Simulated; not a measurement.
# AlN: a line through an energy map, part 2 of 2

Aim: follow the energy of AlN (P6_3mc, No. 186; 8 atoms in the cell) along one coordinate, opening across the cut, with the other held at slide along 0 a1 + a2 (3.114 Å) = 0.417.

DFT PBEsol, scalar-relativistic, plane waves, PAW.

### Step 7. Grid point (0.417, 1.2 Å)

Input file input.yaml:

```yaml
crystal:
  lattice:
    - [-3.1137929129, 0.0, 0.0]
    - [-1.5568964565, -2.6966237647, 0.0]
    - [-0.6487068569, -1.1235932353, 11.1671109118]
  atoms:
    - { symbol: Al, position: [0.3333333333, -0.0030438121, 0.8073051491] }
    - { symbol: Al, position: [0.3333333333, 0.1829023521, 0.3610343548] }
    - { symbol: Al, position: [0.6666666667, 0.6092087676, 0.1378989577] }
    - { symbol: Al, position: [0.6666666667, 0.4232626033, 0.584169752] }
    - { symbol: "N", position: [0.3333333333, 0.2978181503, 0.0852364394] }
    - { symbol: "N", position: [0.3333333333, 0.111871986, 0.5315072336] }
    - { symbol: "N", position: [0.6666666667, 0.5381784015, 0.3083718365] }
    - { symbol: "N", position: [0.6666666667, 0.3522322372, 0.7546426307] }
basis:
  ecutwfc: 520.0
kpoints:
  mp_grid: { grid: [8, 8, 3] }
hamiltonian:
  xc: pbesol
scf:
  occupations: { method: gaussian, width: 0.05 }
output:
  forces: true
  stress: true
  eigenvalues: true
```

Run with:

```console
$ dft run input.yaml --threads 2 --pin off --max-ram 4096MiB --backend cpu --events-out ev --progress --plain --runs-dir out
```

Log (excerpt; [...] marks lines left out):

```text
Warning: RAYON_NUM_THREADS=2 ignored (pool sized by the plan → 2); use --threads N
[...]
Pseudopotentials: kind: paw
Pseudopotential: Al, paw, valence charge 3, recommended cutoff 420 eV (normal), Al.paw
Pseudopotential: N, paw, valence charge 5, recommended cutoff 420 eV (normal), N.paw
Functional definition: PBEsol
[...]
Crystal: 8 atoms, lattice volume = 93.767 Å³
Basis set: ecut = 520 eV, 2521 PW (Γ), exchange–correlation on 48×48×180 points (8 copies of the dense FFT grid, shifted against one another)
Bands: 24, of which v1, the nominal top of the filled ones, is band 16 counted from 1 (15 counted from 0)
Symmetry: 1 space group operations
Space group: P1 (ITA 1), of the structure as read, at distance tolerance 4.5e-5 Å
k-points: 98 of 192 (time reversal used)
[...]
SCF converged after 7 iterations
Free energy (F): -3621.161651 eV
[...]
E sigma→0 (E₀):  -3621.161650 eV
Entropy (-TS):   -0.000001 eV (-0.000 meV/atom)
Fermi energy:    7.501570 eV
[...]
--- Forces (eV/Å), atoms counted from 1 ---
  atom   1  Al    -0.04089969    -0.14007107     0.75808020
  atom   2  Al     0.00168220     0.00318777    -1.27546480
  atom   3  Al    -0.03114718     0.00856009    -2.20894033
  atom   4  Al    -0.01478899     0.00375862    -1.23657335
  atom   5  N      0.16650170     0.08503093     0.33531376
  atom   6  N     -0.00476976     0.00430692     1.17835225
  atom   7  N      0.01524078     0.00542278     1.32658832
  atom   8  N     -0.09181601     0.02980616     1.12267159
[...]
--- Stress (GPa, compression-positive) ---
       -1.320928      -0.630266       1.073798
       -0.630265      -2.486790       0.483507
        1.073798       0.483514      -7.847981
  P = ⅓ Tr σ = -3.8852 GPa (-38.852 kbar)
--- Band table (eV; the first three rows and the last of 98) ---
[... band rows left out ...]
[...]
```

Run time: 6.9 s. Hardware: 2 threads of Intel Xeon 6975P-C (Granite Rapids), shared host; peak memory 0.56 GiB.

Energy on the map's scale: 5136 mJ/m².

### Step 8. Point (0.417, 2.0 Å)

Input file input.yaml:

```yaml
crystal:
  lattice:
    - [-3.1137929129, 0.0, 0.0]
    - [-1.5568964565, -2.6966237647, 0.0]
    - [-0.6487068569, -1.1235932353, 11.9671109118]
  atoms:
    - { symbol: Al, position: [0.3333333333, 0.0194429617, 0.7533368919] }
    - { symbol: Al, position: [0.3333333333, 0.1929586461, 0.3368992494] }
    - { symbol: Al, position: [0.6666666667, 0.6130498216, 0.1286804281] }
    - { symbol: Al, position: [0.6666666667, 0.4395341372, 0.5451180707] }
    - { symbol: "N", position: [0.3333333333, 0.3001923362, 0.0795383931] }
    - { symbol: "N", position: [0.3333333333, 0.1266766518, 0.4959760357] }
    - { symbol: "N", position: [0.6666666667, 0.5467678273, 0.2877572144] }
    - { symbol: "N", position: [0.6666666667, 0.373252143, 0.7041948569] }
basis:
  ecutwfc: 520.0
kpoints:
  mp_grid: { grid: [8, 8, 3] }
hamiltonian:
  xc: pbesol
scf:
  occupations: { method: gaussian, width: 0.05 }
output:
  forces: true
  stress: true
  eigenvalues: true
```

Run with:

```console
$ dft run input.yaml --threads 2 --pin off --max-ram 4096MiB --backend cpu --events-out ev --progress --plain --runs-dir out
```

Log (excerpt; [...] marks lines left out):

```text
[...]
SCF converged after 13 iterations
Free energy (F): -3620.293031 eV
[...]
E sigma→0 (E₀):  -3620.291390 eV
Entropy (-TS):   -0.003282 eV (-0.410 meV/atom)
Fermi energy:    6.571286 eV
[...]
--- Forces (eV/Å), atoms counted from 1 ---
  atom   1  Al    -0.00695942    -0.03551791     0.05142819
  atom   2  Al     0.00018131     0.00093848    -1.47667474
  atom   3  Al    -0.00476690    -0.00176538    -2.32565470
  atom   4  Al    -0.00423931     0.00115264    -1.41666212
  atom   5  N      0.03847078     0.02217766     1.14119813
  atom   6  N     -0.00156714     0.00174999     1.29555824
  atom   7  N      0.00382380     0.00205812     1.52473443
  atom   8  N     -0.02494415     0.00920350     1.20613559
[...]
--- Stress (GPa, compression-positive) ---
       -1.248274      -0.172873       0.316486
       -0.172873      -1.580666       0.120695
        0.316486       0.120701      -4.123987
  P = ⅓ Tr σ = -2.3176 GPa (-23.176 kbar)
--- Band table (eV; the first three rows and the last of 98) ---
  k-point 0: bands = ["-11.3142", "-9.9687", "-8.6873", "-6.5663", "-1.6186", "0.5873", "2.4654", "2.4687", "2.5939", "3.6405", "3.6408", "4.8389", "4.8394", "5.4545", "6.0015", "6.6693", "6.6706", "9.6521", "10.1963", "11.3955", "13.1292", "14.2939", "14.4930", "14.4972"]
[...]
```

It took 15 s on 2 threads of Intel Xeon 6975P-C (Granite Rapids), shared host; peak memory 0.57 GiB.

On the map this point reads 6794 mJ/m².

### Step 9. Grid point (0.417, 3.2 Å)

Input file input.yaml:

```yaml
crystal:
  lattice:
    - [-3.1137929129, 0.0, 0.0]
    - [-1.5568964565, -2.6966237647, 0.0]
    - [-0.6487068569, -1.1235932353, 13.1671109118]
  atoms:
    - { symbol: Al, position: [0.3333333333, 0.0480497266, 0.6846806562] }
    - { symbol: Al, position: [0.3333333333, 0.2057518568, 0.3061955436] }
    - { symbol: Al, position: [0.6666666667, 0.6179362553, 0.1169529873] }
    - { symbol: Al, position: [0.6666666667, 0.460234125, 0.4954380999] }
    - { symbol: "N", position: [0.3333333333, 0.3032126796, 0.072289569] }
    - { symbol: "N", position: [0.3333333333, 0.1455105494, 0.4507746816] }
    - { symbol: "N", position: [0.6666666667, 0.5576949478, 0.2615321253] }
    - { symbol: "N", position: [0.6666666667, 0.3999928176, 0.6400172378] }
basis:
  ecutwfc: 520.0
kpoints:
  mp_grid: { grid: [8, 8, 3] }
hamiltonian:
  xc: pbesol
scf:
  occupations: { method: gaussian, width: 0.05 }
output:
  forces: true
  stress: true
  eigenvalues: true
```

Run with:

```console
$ dft run input.yaml --threads 2 --pin off --max-ram 4096MiB --backend cpu --events-out ev --progress --plain --runs-dir out
```

Log (excerpt; [...] marks lines left out):

```text
[...]
SCF converged after 18 iterations
Free energy (F): -3619.903500 eV
[...]
E sigma→0 (E₀):  -3619.898783 eV
Entropy (-TS):   -0.009435 eV (-1.179 meV/atom)
Fermi energy:    5.279968 eV
[...]
--- Forces (eV/Å), atoms counted from 1 ---
  atom   1  Al    -0.00014472    -0.00113523    -0.31919204
  atom   2  Al    -0.00001320     0.00002702    -1.32098076
  atom   3  Al    -0.00013299    -0.00004807    -2.04767834
  atom   4  Al    -0.00014973     0.00004881    -1.39811075
  atom   5  N      0.00126922     0.00057473     1.52894536
  atom   6  N     -0.00013277     0.00014988     1.21432321
  atom   7  N     -0.00001158     0.00015657     1.35378970
  atom   8  N     -0.00068399     0.00022782     0.98886131
[...]
--- Stress (GPa, compression-positive) ---
       -1.745858      -0.007046       0.010213
       -0.007046      -1.757849       0.005018
        0.010213       0.005022      -0.194191
  P = ⅓ Tr σ = -1.2326 GPa (-12.326 kbar)
--- Band table (eV; the first three rows and the last of 98) ---
  k-point 0: bands = ["-12.2420", "-10.9401", "-9.7306", "-7.8055", "-2.5897", "-0.4766", "1.5538", "1.5539", "1.6329", "2.6780", "2.6780", "3.7989", "3.7989", "4.4044", "4.6441", "5.3959", "5.3959", "8.4109", "9.1652", "10.2423", "11.5669", "12.5105", "13.5281", "13.5283"]
[...]
```

Run time: 15 s. Hardware: 2 threads of Intel Xeon 6975P-C (Granite Rapids), shared host; peak memory 0.6 GiB.

That is 7537 mJ/m² from the zero.

### Step 10. Changed: preconditioner kerker_dos

input.yaml, as its differences from that of step 9:

```diff
@@ -22,5 +22,6 @@
   occupations: { method: gaussian, width: 0.05 }
+  mixing: { preconditioner: kerker_dos }
 output:
   forces: true
+  eigenvalues: true
   stress: true
-  eigenvalues: true
```

Run with:

```console
$ dft run input.yaml --threads 2 --pin off --max-ram 4096MiB --backend cpu --events-out ev --progress --plain --runs-dir out
```

Log (excerpt; [...] marks lines left out):

```text
Warning: RAYON_NUM_THREADS=2 ignored (pool sized by the plan → 2); use --threads N
[...]
[... 4 set-up lines as earlier in the session ...]
[...]
Crystal: 8 atoms, lattice volume = 110.561 Å³
Basis set: ecut = 520 eV, 2963 PW (Γ), exchange–correlation on 48×48×200 points (8 copies of the dense FFT grid, shifted against one another)
Bands: 24, of which v1, the nominal top of the filled ones, is band 16 counted from 1 (15 counted from 0)
[... 1 set-up line as earlier in the session ...]
Space group: P1 (ITA 1), of the structure as read, at distance tolerance 4.8e-5 Å
k-points: 98 of 192 (time reversal used)
[...]
SCF converged after 22 iterations
Free energy (F): -3619.903500 eV
[...]
E sigma→0 (E₀):  -3619.898783 eV
Entropy (-TS):   -0.009434 eV (-1.179 meV/atom)
Fermi energy:    5.279999 eV
[...]
--- Forces (eV/Å), atoms counted from 1 ---
  atom   1  Al    -0.00014460    -0.00113495    -0.31925504
  atom   2  Al    -0.00001303     0.00002716    -1.32103109
  atom   3  Al    -0.00012959    -0.00004557    -2.04783547
  atom   4  Al    -0.00014975     0.00004905    -1.39808482
  atom   5  N      0.00126544     0.00057186     1.52909748
  atom   6  N     -0.00013288     0.00014923     1.21433535
  atom   7  N     -0.00001207     0.00015599     1.35387192
  atom   8  N     -0.00068414     0.00022754     0.98887340
[...]
--- Stress (GPa, compression-positive) ---
       -1.746029      -0.007045       0.010216
       -0.007045      -1.758021       0.005021
        0.010216       0.005025      -0.194783
  P = ⅓ Tr σ = -1.2329 GPa (-12.329 kbar)
--- Band table (eV; the first three rows and the last of 98) ---
[... band rows left out ...]
[...]
```

Run time: 16 s. Hardware: 2 threads of Intel Xeon 6975P-C (Granite Rapids), shared host; peak memory 0.61 GiB.

| run | ending | energy change | pressure (GPa) | gap (eV) | force (eV/Å) | cycles | time |
| --- | --- | --- | --- | --- | --- | --- | --- |
| step 9 | converged | 0 | -1.2 | 0.00 | 2.05 | 18 | 15 s |
| variant | converged | 0.0 meV/atom | -1.2 | 0.00 | 2.05 | 22 | 16 s |

Same state: the changed mixing leaves the energy within 0.5 meV/atom. Cost: 22 SCF cycles against 18.

### Step 11. Results

The summary covers parts 1 to 2.

```
opening across the cut (Å)  step  energy (mJ/m²)  slope (mJ/m² per Å)  pressure (GPa)  band gap on the k-mesh (eV)  largest force on an atom (eV/Å)
                      −0.3     3            3877                −8591             4.1                         2.08                             3.51
                       0.0     4            2514                −1406            −1.3                         3.14                             1.26
                       0.3     5            2635                 1741            −3.6                         2.99                             1.06
                       0.7     6            3654                 2995            −4.4                         1.65                             1.38
                       1.2     7            5136                 2761            −3.9                         0.26                             2.21
                       2.0     8            6794                 1350            −2.3                         0.00                             2.33
                       3.2     9            7537                  191            −1.2                         0.00                             2.05
```

Energies count from the perfect crystal. Slopes come from the forces (and the stress, where the cell changes), not from differences of energies.

| run | outcome |
| --- | --- |
| step 10, run with preconditioner kerker_dos (against step 9) | 0.0 meV/atom |

**Reading.** Along the line the energy is lowest at 0.0 Å, 2514 mJ/m² from the zero. Energies and slopes round the minimum, fitted together, put the minimum at 0.10 Å, with a curvature of about 12000 mJ/m² per Å². The highest point computed, at 3.2 Å, lies 5023 mJ/m² above the lowest. The gap on the mesh reads zero on part of the line; semilocal functionals close small gaps early. This is one cut through a surface in two coordinates; the map's lowest point lies off it. The gap on the mesh closes on part of the grid. Spin polarisation is off in the runs that give these values; a magnetic solution could lie lower.
